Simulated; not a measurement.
# C3H11NSi: one molecule under many settings

Aim: run C3H11NSi under a spread of inputs, and see what each costs and gives.

Computed with an electronic-structure code, Gaussian basis. Level: the settings change from run to run.

### 1 The molecule

An earlier PBE0-D4 in a triple-zeta def2 set relaxation fixed the geometry.

16 atoms, charge 0, spin multiplicity 1.

Atoms are counted from 1 here; the program's logs count them from 0.

Bond lengths: C1–C2 1.518 Å, C1–H6 1.094 Å, C1–H7 1.092 Å, C1–H8 1.093 Å, C2–C3 1.518 Å, C2–N4 1.456 Å, C2–H9 1.103 Å, C3–H10 1.092 Å, C3–H11 1.093 Å, C3–H12 1.094 Å, N4–Si5 1.720 Å, N4–H13 1.009 Å, Si5–H14 1.487 Å, Si5–H15 1.495 Å, Si5–H16 1.486 Å. Angles: C2–C1–H6 111.8°, C2–C1–H7 110.4°, C2–C1–H8 110.5°, H6–C1–H7 107.3°, H6–C1–H8 108.1°, H7–C1–H8 108.7°, C1–C2–C3 111.1°, C1–C2–N4 110.2°, C1–C2–H9 107.6°, C3–C2–N4 109.7°, C3–C2–H9 107.9°, N4–C2–H9 110.4°, C2–C3–H10 110.9°, C2–C3–H11 110.3°, C2–C3–H12 111.0°, H10–C3–H11 108.7°, H10–C3–H12 107.7°, H11–C3–H12 108.1° and more.

### 2 BLYP/aug-pcseg-2

File in.yaml:

```yaml
crystal:
  periodic: [false, false, false]
  atoms:
    - {symbol: C, position_ang: [0.212056, 0.510303, -1.362300]}
    - {symbol: C, position_ang: [0.634600, 0.260874, 0.074156]}
    - {symbol: C, position_ang: [1.884232, -0.599263, 0.134197]}
    - {symbol: N, position_ang: [-0.442129, -0.385860, 0.809776]}
    - {symbol: Si, position_ang: [-2.108424, 0.032651, 0.732944]}
    - {symbol: H, position_ang: [-0.668535, 1.157153, -1.419569]}
    - {symbol: H, position_ang: [1.014481, 1.003300, -1.914727]}
    - {symbol: H, position_ang: [-0.027039, -0.433193, -1.859805]}
    - {symbol: H, position_ang: [0.874903, 1.238224, 0.524771]}
    - {symbol: H, position_ang: [2.716739, -0.114240, -0.380771]}
    - {symbol: H, position_ang: [1.699511, -1.569005, -0.335332]}
    - {symbol: H, position_ang: [2.190443, -0.775140, 1.169502]}
    - {symbol: H, position_ang: [-0.133243, -0.770779, 1.689366]}
    - {symbol: H, position_ang: [-2.726611, -0.365399, -0.559947]}
    - {symbol: H, position_ang: [-2.378082, 1.493963, 0.899788]}
    - {symbol: H, position_ang: [-2.765903, -0.705990, 1.842451]}
basis:
  gaussian: {orbitals: aug-pcseg-2}
hamiltonian: {xc: {name: BLYP}}
```

Run with:

```console
$ dft run in.yaml --threads 4 --pin off --events-out ev --progress --plain --max-ram 11315MiB
```

The program printed:

```text
Functional definition: BLYP
  name "BLYP"
  cite "Becke, Phys. Rev. A 38, 3098 (1988) doi:10.1103/PhysRevA.38.3098"
  cite "Lee, Yang & Parr, Phys. Rev. B 37, 785 (1988) doi:10.1103/PhysRevB.37.785"
  parameter beta = 0.0042
  parameter a = 0.04918
  parameter b = 0.132
  parameter c = 0.2533
  parameter d = 0.349
  exchange = b88_x(beta = beta)
  correlation = lyp_c(a = a, b = b, c = c, d = d)
1805 factors; their error is unknown
mean field evaluation 1: about -12634.2799 eV, gradient 1.0e2 eV
mean field evaluation 2: about -12485.5259 eV, gradient 2.4e2 eV
mean field evaluation 4: about -12656.6155 eV, gradient 2.8e1 eV
mean field evaluation 8: about -12658.2614 eV, gradient 9.8e-2 eV
mean field evaluation 16: about -12658.1954 eV, gradient 2.5e-4 eV
mean field -12658.19543752 eV, -465.1801022959 hartree, gradient 2.1e-5 eV, S^2 0.000000; 0 other end points of the search recorded, 0 dependent functions left out
reference -12658.19596130 eV, -465.1801215445 hartree; 25, 25 occupied and 462, 462 virtual orbitals, 1805 factors
Total energy: -12658.19596130 eV, -465.1801215445 hartree
```

It took 8 s on 4 threads of Intel Xeon Platinum 8259CL at 2.50GHz, shared host; peak memory 0.96 GiB.

### 3 LC-wPBE/aug-cc-pVDZ

Options: high accuracy.

in.yaml: that of step 2 with these lines changed.

```diff
@@ -20,3 +20,4 @@
 basis:
-  gaussian: {orbitals: aug-pcseg-2}
-hamiltonian: {xc: {name: BLYP}}
+  gaussian: {orbitals: aug-cc-pVDZ}
+hamiltonian: {xc: {name: LC-wPBE}}
+accuracy: high
```

Launched as before.

The program printed, shortened:

```text
Functional definition: LC-wPBE
  name "LC-wPBE"
  cite "Vydrov & Scuseria, J. Chem. Phys. 125, 234109 (2006) doi:10.1063/1.2409292"
  cite "Heyd & Scuseria, J. Chem. Phys. 120, 7274 (2004) doi:10.1063/1.1668634"
  cite "Ernzerhof & Perdew, J. Chem. Phys. 109, 3313 (1998) doi:10.1063/1.476928"
  cite "Perdew, Burke & Ernzerhof, Phys. Rev. Lett. 77, 3865 (1996) doi:10.1103/PhysRevLett.77.3865"
  parent pbe
[...]
4333 factors; integrals over basis functions are off by at most 3.9e-9 eV
1167 factors; integrals over basis functions are off by at most 2.5e-9 eV
[...]
mean field -12653.68405345 eV, -465.0143119893 hartree, gradient 3.4e-8 eV, S^2 0.000000; 0 other end points of the search recorded, 0 dependent functions left out
reference -12653.68405345 eV, -465.0143119894 hartree; 25, 25 occupied and 193, 193 virtual orbitals, 4333 factors
Total energy: -12653.68405345 eV, -465.0143119894 hartree
```

Run time: 15 s. Hardware: 4 threads of Intel Xeon Platinum 8259CL at 2.50GHz, shared host; peak memory 1.9 GiB.

### 4 B97M-V/x2c-TZVPPall

Options: charge +1, multiplicity 2, a point charge of -1.00 e beside it, high accuracy.

in.yaml: that of step 3 with these lines changed.

```diff
@@ -20,4 +20,7 @@
 basis:
-  gaussian: {orbitals: aug-cc-pVDZ}
-hamiltonian: {xc: {name: LC-wPBE}}
+  gaussian: {orbitals: x2c-TZVPPall, point_charges: [{charge: -1.00, position_ang: [5.982, 0.483, 0.272]}]}
+total_charge: 1
+magnetization: {spin_polarized: true, initial_magnetization: 1}
+hamiltonian: {xc: {name: B97M-V}}
 accuracy: high
+output: {forces: true}
```

Launched as before.

The program printed, shortened:

```text
Functional definition: B97M-V
  name "B97M-V"
  cite "Mardirossian & Head-Gordon, J. Chem. Phys. 142, 074111 (2015) doi:10.1063/1.4907719"
  cite "Becke, J. Chem. Phys. 107, 8554 (1997) doi:10.1063/1.475007"
  cite "Vydrov & Van Voorhis, J. Chem. Phys. 133, 244103 (2010) doi:10.1063/1.3521275"
  # Of w^i u^j: cxij and so on, Table III.
[...]
  gx(w, u) = cx00 + cx01*u + cx02*u^2 + (cx10 + cx11*u)*w
  gss(w, u) = css00 + css02*u^2 + css10*w + (css32*w^3 + css42*w^4)*u^2
  gos(w, u) = cos00 + cos01*u + cos03*u^3 + cos10*w + cos32*w^3*u^2
[...]
      + integral(e_c_pw_mod_opposite_spin*gos(b97_w_opposite, b97_u_opposite)) + vv10(b, c)
5821 factors; integrals over basis functions are off by at most 4.2e-8 eV
[...]
mean field -12670.72966525 eV, -465.6407266689 hartree, gradient 8.9e-8 eV, S^2 0.755227; 1 other end points of the search recorded, 0 dependent functions left out
[...]
Atom 6 at     1.014481     1.003300    -1.914727 Å, force    -0.190041    -0.168344     0.268685 eV/Å
Atom 7 at    -0.027039    -0.433193    -1.859805 Å, force     0.128577     0.184258     0.140963 eV/Å
Atom 8 at     0.874903     1.238224     0.524771 Å, force    -0.196341    -0.088893     0.433610 eV/Å
Atom 9 at     2.716739    -0.114240    -0.380771 Å, force    -0.128681    -0.022319     0.261486 eV/Å
Atom 10 at     1.699511    -1.569005    -0.335332 Å, force    -0.054509     0.264281     0.053156 eV/Å
Atom 11 at     2.190443    -0.775140     1.169502 Å, force     0.125319     0.061630    -0.287420 eV/Å
Atom 12 at    -0.133243    -0.770779     1.689366 Å, force     0.289067    -0.437561     0.086535 eV/Å
Atom 13 at    -2.726611    -0.365399    -0.559947 Å, force     0.351313    -0.015792     0.092916 eV/Å
Atom 14 at    -2.378082     1.493963     0.899788 Å, force     0.542193    -0.124459    -0.051596 eV/Å
Atom 15 at    -2.765903    -0.705990     1.842451 Å, force     0.306473     0.099710    -0.179666 eV/Å
Dipole moment:     0.475850     0.040107     0.251035 e Å
```

Wall time 100 s (4 threads of Intel Xeon Platinum 8259CL at 2.50GHz, shared host); peak memory 4.2 GiB.

Largest force 2.871 eV/Å, ⟨S²⟩ 0.755.

### 5 revPBE/def2-SVPD

Set apart from the defaults: unrestricted orbitals, high accuracy.

in.yaml: that of step 4 with these lines changed.

```diff
@@ -20,6 +20,5 @@
 basis:
-  gaussian: {orbitals: x2c-TZVPPall, point_charges: [{charge: -1.00, position_ang: [5.982, 0.483, 0.272]}]}
-total_charge: 1
-magnetization: {spin_polarized: true, initial_magnetization: 1}
-hamiltonian: {xc: {name: B97M-V}}
+  gaussian: {orbitals: def2-SVPD}
+magnetization: {spin_polarized: true, initial_magnetization: 0}
+hamiltonian: {xc: {name: revPBE}}
 accuracy: high
```

Launched as before.

The program printed, shortened:

```text
Functional definition: revPBE
  name "revPBE"
  cite "Zhang & Yang, Phys. Rev. Lett. 80, 890 (1998) doi:10.1103/PhysRevLett.80.890"
  cite "Perdew, Burke & Ernzerhof, Phys. Rev. Lett. 77, 3865 (1996) doi:10.1103/PhysRevLett.77.3865"
[...]
3945 factors; integrals over basis functions are off by at most 3.9e-9 eV
[...]
mean field -12649.66145661 eV, -464.8664842819 hartree, gradient 1.6e-8 eV, S^2 0.000000; 0 other end points of the search recorded, 0 dependent functions left out
[...]
reference -12649.66146348 eV, -464.8664845345 hartree; 25, 25 occupied and 167, 167 virtual orbitals, 3945 factors
Total energy: -12649.66146348 eV, -464.8664845345 hartree
Atom 0 at     0.212056     0.510303    -1.362300 Å, force    -0.022978     0.086987    -0.092463 eV/Å
Atom 1 at     0.634600     0.260874     0.074156 Å, force     0.042086    -0.062370    -0.082449 eV/Å
[...]
Atom 6 at     1.014481     1.003300    -1.914727 Å, force     0.347999     0.233292    -0.274498 eV/Å
Atom 7 at    -0.027039    -0.433193    -1.859805 Å, force    -0.104476    -0.409097    -0.250481 eV/Å
Atom 8 at     0.874903     1.238224     0.524771 Å, force     0.125071     0.467091     0.205002 eV/Å
Atom 9 at     2.716739    -0.114240    -0.380771 Å, force     0.399463     0.207141    -0.221536 eV/Å
Atom 10 at     1.699511    -1.569005    -0.335332 Å, force    -0.054762    -0.444250    -0.206837 eV/Å
Atom 11 at     2.190443    -0.775140     1.169502 Å, force     0.164395    -0.087221     0.460434 eV/Å
Atom 12 at    -0.133243    -0.770779     1.689366 Å, force     0.129663    -0.244047     0.492763 eV/Å
Atom 13 at    -2.726611    -0.365399    -0.559947 Å, force    -0.161187    -0.088955    -0.278710 eV/Å
Atom 14 at    -2.378082     1.493963     0.899788 Å, force    -0.081446     0.331432     0.038488 eV/Å
Atom 15 at    -2.765903    -0.705990     1.842451 Å, force    -0.147194    -0.152488     0.231563 eV/Å
Dipole moment:     0.270592     0.020953     0.041686 e Å
```

It took 16 s on 4 threads of Intel Xeon Platinum 8259CL at 2.50GHz, shared host; peak memory 1.2 GiB.

Largest force 0.784 eV/Å, dipole 1.32 D, ⟨S²⟩ 0.000.

### 6 rPW86-PBE/pcseg-2

Options: multiplicity 3, atoms shaken by 0.15 Å.

File in.yaml:

```yaml
crystal:
  periodic: [false, false, false]
  atoms:
    - {symbol: C, position_ang: [0.471628, 0.415278, -1.376032]}
    - {symbol: C, position_ang: [0.661546, 0.699869, 0.157346]}
    - {symbol: C, position_ang: [2.085274, -0.599170, -0.090287]}
    - {symbol: N, position_ang: [-0.276241, -0.244574, 0.684037]}
    - {symbol: Si, position_ang: [-2.223828, -0.082667, 0.796153]}
    - {symbol: H, position_ang: [-0.605819, 0.969277, -1.451104]}
    - {symbol: H, position_ang: [0.900062, 1.124041, -1.873238]}
    - {symbol: H, position_ang: [0.043519, -0.435386, -1.827973]}
    - {symbol: H, position_ang: [1.058065, 1.323707, 0.398954]}
    - {symbol: H, position_ang: [2.599225, -0.080879, -0.284343]}
    - {symbol: H, position_ang: [1.554417, -1.169546, -0.307333]}
    - {symbol: H, position_ang: [1.993924, -0.780350, 0.897786]}
    - {symbol: H, position_ang: [-0.353107, -0.866978, 1.707864]}
    - {symbol: H, position_ang: [-2.741520, -0.221429, -0.715750]}
    - {symbol: H, position_ang: [-2.585907, 1.795574, 0.837134]}
    - {symbol: H, position_ang: [-3.006383, -0.610622, 1.588457]}
basis:
  gaussian: {orbitals: pcseg-2}
magnetization: {spin_polarized: true, initial_magnetization: 2}
hamiltonian: {xc: {name: rPW86-PBE}}
```

Same command.

The program printed, shortened:

```text
Functional definition: rPW86-PBE
  name "rPW86-PBE"
  cite "Murray, Lee & Langreth, J. Chem. Theory Comput. 5, 2754 (2009) doi:10.1021/ct900365q"
  cite "Perdew, Burke & Ernzerhof, Phys. Rev. Lett. 77, 3865 (1996) doi:10.1103/PhysRevLett.77.3865"
  parent pbe
[...]
1462 factors; their error is unknown
[...]
mean field -12659.20523989 eV, -465.2172118484 hartree, gradient 4.3e-6 eV, S^2 2.008449; 8 other end points of the search recorded, 0 dependent functions left out
reference -12659.20539430 eV, -465.2172175231 hartree; 26, 24 occupied and 282, 284 virtual orbitals, 1462 factors
Total energy: -12659.20539430 eV, -465.2172175231 hartree
```

Wall time 49 s (4 threads of Intel Xeon Platinum 8259CL at 2.50GHz, shared host); peak memory 1.4 GiB.

⟨S²⟩ 2.008.

[end of part 1 of 2]
